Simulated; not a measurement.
# CH5BSSi: reading failed and doubtful runs

Aim: try 3 inputs for CH5BSSi as typed, read how each ends, and find what has to change.

The runs use an electronic-structure code, Gaussian basis; the settings change from run to run.

### 1 The geometry

The geometry comes from an earlier relaxation with PBE0-D4 in a triple-zeta def2 set; it is a stationary point, not always the lowest conformer.

9 atoms, charge 0, spin multiplicity 1.

Atoms are counted from 1 here; the program's logs count them from 0.

Bond lengths: B1–C2 1.540 Å, B1–H5 1.197 Å, B1–H6 1.197 Å, C2–Si3 1.865 Å, C2–S4 1.632 Å, Si3–H7 1.482 Å, Si3–H8 1.484 Å, Si3–H9 1.484 Å. Angles: C2–B1–H5 118.6°, C2–B1–H6 118.6°, H5–B1–H6 121.3°, B1–C2–Si3 146.7°, B1–C2–S4 82.7°, Si3–C2–S4 130.6°, C2–Si3–H7 110.5°, C2–Si3–H8 107.1°, C2–Si3–H9 107.2°, H7–Si3–H8 111.0°, H7–Si3–H9 111.0°, H8–Si3–H9 109.8°.

Geometry (Å):

```xyz
9

B    -0.8144    1.1851   -0.9654
C     0.0733    0.0526   -0.4175
Si    0.5789   -0.9492    1.0722
S     0.5717   -0.0249   -1.9692
H    -0.4386    2.3155   -0.8489
H    -1.9460    0.9334   -1.2637
H     1.6123   -1.9458    0.7026
H    -0.6440   -1.6156    1.5857
H     1.0954    0.0026    2.0873
```

### 2 Attempt 1

File in.yaml:

```yaml
crystal:
  periodic: [false, false, false]
  atoms:
    - {symbol: B, position_ang: [-0.814441, 1.185079, -0.965420]}
    - {symbol: C, position_ang: [0.073328, 0.052610, -0.417495]}
    - {symbol: D, position_ang: [0.578927, -0.949210, 1.072189]}
    - {symbol: S, position_ang: [0.571675, -0.024947, -1.969228]}
    - {symbol: H, position_ang: [-0.438588, 2.315533, -0.848883]}
    - {symbol: H, position_ang: [-1.946000, 0.933397, -1.263685]}
    - {symbol: H, position_ang: [1.612329, -1.945814, 0.702589]}
    - {symbol: H, position_ang: [-0.644030, -1.615556, 1.585684]}
    - {symbol: H, position_ang: [1.095399, 0.002610, 2.087251]}
basis:
  gaussian: {orbitals: "6-31G*", point_charges: [{charge: 2.00, position_ang: [5.753, 0.067, 0.370]}]}
hamiltonian: {xc: {name: wB97}}
scf: {lower_state_search: full}
```

The run is started by

```sh
dft run in.yaml --threads 2 --pin off --events-out ev --progress --plain --max-ram 4352MiB
```

Log:

```text
Error: YAML parse error: error: line 6 column 16: `D` is not an element symbol (H … Og, case-exact)
 --> <input>:6:16
  |
4 |     - {symbol: B, position_ang: [-0.814441, 1.185079, -0.965420]}
5 |     - {symbol: C, position_ang: [0.073328, 0.052610, -0.417495]}
6 |     - {symbol: D, position_ang: [0.578927, -0.949210, 1.072189]}
  |                ^ `D` is not an element symbol (H … Og, case-exact)
7 |     - {symbol: S, position_ang: [0.571675, -0.024947, -1.969228]}
8 |     - {symbol: H, position_ang: [-0.438588, 2.315533, -0.848883]}
  |
```

Run time: 0.05 s. Hardware: 2 threads of Arm Neoverse V1, shared host.

What is wrong: The program refused the input. An element symbol is wrong. Fix: correct the symbol, and remove the point charge.

### 3 Attempt 2

File in.yaml:

```yaml
crystal:
  periodic: [false, false, false]
  atoms:
    - {symbol: B, position_ang: [-0.814441, 1.185079, -0.965420]}
    - {symbol: C, position_ang: [0.073328, 0.052610, -0.417495]}
    - {symbol: Si, position_ang: [0.578927, -0.949210, 1.072189]}
    - {symbol: S, position_ang: [0.571675, -0.024947, -1.969228]}
    - {symbol: H, position_ang: [-0.438588, 2.315533, -0.848883]}
    - {symbol: H, position_ang: [1.912329, -1.945814, 1.002589]}
    - {symbol: H, position_ang: [1.612329, -1.945814, 0.702589]}
    - {symbol: H, position_ang: [-0.644030, -1.615556, 1.585684]}
    - {symbol: H, position_ang: [1.095399, 0.002610, 2.087251]}
basis:
  gaussian: {orbitals: cc-pVTZ-DK}
magnetization: {spin_polarized: true, initial_magnetization: 2}
hamiltonian: {xc: {name: wB97X-V}}
```

The command is unchanged.

Log, cut to the lines that bear on the results:

```text
Functional definition: wB97X-V
  name "wB97X-V"
  cite "Mardirossian & Head-Gordon, Phys. Chem. Chem. Phys. 16, 9904 (2014) doi:10.1039/C3CP54374A"
  cite "Becke, J. Chem. Phys. 107, 8554 (1997) doi:10.1063/1.475007"
  cite "Vydrov & Van Voorhis, J. Chem. Phys. 133, 244103 (2010) doi:10.1063/1.3521275"
[...]
      + integral(e_c_pw_opposite_spin*poly(b97_u_opposite, cos0, cos1)) + vv10(b, c)
1249 factors; their error is unknown
280 factors; integrals over basis functions are off by at most 1.7e-5 eV
[...]
mean field -20539.74877343 eV, -754.8218450817 hartree, gradient 2.0e-5 eV, S^2 2.008393; 2 other end points of the search recorded, 0 dependent functions left out
reference -20539.74877199 eV, -754.8218450289 hartree; 24, 22 occupied and 174, 176 virtual orbitals, 1249 factors
Total energy: -20539.74877199 eV, -754.8218450289 hartree
Relativity: scalar
```

Run time: 54 s. Hardware: 2 threads of Arm Neoverse V1, shared host; peak memory 1 GiB.

**Diagnosis.** It ended without an error, which proves nothing about the input. One atom was put on top of another. The shortest distance is 0.42 Å (H6–H7), against 1.20 Å in the relaxed molecule. It also asks for charge 0 and multiplicity 3, another species or state than the molecule above. Its energy is no property of the relaxed molecule. To mend it, restore the atom's position, and set charge and spin to those of the species named.

### 4 Attempt 3

File in.yaml:

```yaml
crystal:
  periodic: [false, false, false]
  atoms:
    - {symbol: B, position_ang: [-1.791769, 2.607173, -2.123925]}
    - {symbol: C, position_ang: [0.161322, 0.115743, -0.918490]}
    - {symbol: Si, position_ang: [1.273639, -2.088262, 2.358816]}
    - {symbol: S, position_ang: [1.257685, -0.054883, -4.332302]}
    - {symbol: H, position_ang: [-0.964893, 5.094172, -1.867542]}
    - {symbol: H, position_ang: [-4.281201, 2.053474, -2.780107]}
    - {symbol: H, position_ang: [3.547125, -4.280791, 1.545696]}
    - {symbol: H, position_ang: [-1.416867, -3.554224, 3.488504]}
    - {symbol: H, position_ang: [2.409878, 0.005741, 4.591952]}
basis:
  gaussian: {orbitals: "6-31G*"}
hamiltonian: {xc: {name: r2SCANh}}
scf: {lower_state_search: off}
output: {forces: true}
```

The command is unchanged.

Log, cut to the lines that bear on the results:

```text
Functional definition: r2SCANh
  name "r2SCANh"
  cite "Bursch, Neugebauer, Ehlert & Grimme, J. Chem. Phys. 156, 134105 (2022) doi:10.1063/5.0086040"
  cite "Furness, Kaplan, Ning, Perdew & Sun, J. Phys. Chem. Lett. 11, 8208 (2020) doi:10.1021/acs.jpclett.0c02405"
  cite "Furness, Kaplan, Ning, Perdew & Sun, J. Phys. Chem. Lett. 11, 9248 (2020) doi:10.1021/acs.jpclett.0c03077"
  parent r2scan
[...]
790 factors; integrals over basis functions are off by at most 5.3e-4 eV
[...]
mean field -20466.66439610 eV, -752.1360437534 hartree, gradient 3.7e-6 eV, S^2 0.000000; 0 other end points of the search recorded, 0 dependent functions left out
[...]
reference -20466.66441116 eV, -752.1360443068 hartree; 23, 23 occupied and 55, 55 virtual orbitals, 790 factors
Total energy: -20466.66441116 eV, -752.1360443068 hartree
Atom 0 at    -1.791769     2.607173    -2.123925 Å, force    -0.479681     0.507232     0.053633 eV/Å
Atom 1 at     0.161322     0.115743    -0.918490 Å, force    -0.005023     0.420447    -1.384072 eV/Å
Atom 2 at     1.273639    -2.088262     2.358816 Å, force     0.201930    -0.434375     0.696972 eV/Å
Atom 3 at     1.257685    -0.054883    -4.332302 Å, force    -0.476671     0.104367     1.383690 eV/Å
Atom 4 at    -0.964893     5.094172    -1.867542 Å, force    -0.473388    -1.501212    -0.164410 eV/Å
Atom 5 at    -4.281201     2.053474    -2.780107 Å, force     1.504358     0.312126     0.379816 eV/Å
Atom 6 at     3.547125    -4.280791     1.545696 Å, force    -0.855233     0.824014     0.308760 eV/Å
Atom 7 at    -1.416867    -3.554224     3.488504 Å, force     1.012615     0.554286    -0.429206 eV/Å
Atom 8 at     2.409878     0.005741     4.591952 Å, force    -0.428907    -0.786883    -0.845183 eV/Å
Dipole moment:    -0.373499     0.264019     0.481351 e Å
Checks for a lower state left out: stability, starts, cluster_reference, orbital_swaps, neighbouring_geometries, increment
```

Wall time 2.9 s (2 threads of Arm Neoverse V1, shared host).

What is wrong: It ended without an error, which proves nothing about the input. The geometry is stretched to more than twice its size. The shortest distance is 2.63 Å (B1–H6), against 1.20 Å in the relaxed molecule. Its energy is no property of the relaxed molecule. To mend it, use the relaxed coordinates.

### 5 How the tries ended

```
attempt               level      ended                                                  cause    time
      1         wB97/6-31G*    refused                             an element symbol is wrong  0.05 s
      2  wB97X-V/cc-pVTZ-DK  converged                     one atom was put on top of another    54 s
      3      r2SCANh/6-31G*  converged  the geometry is stretched to more than twice its size   2.9 s
```

In words: 1 refused, 2 converged. A refusal costs next to no computing time. The dangerous case is the input that converges on a wrong geometry, charge, spin, basis or grid: often only a look at the input shows it.
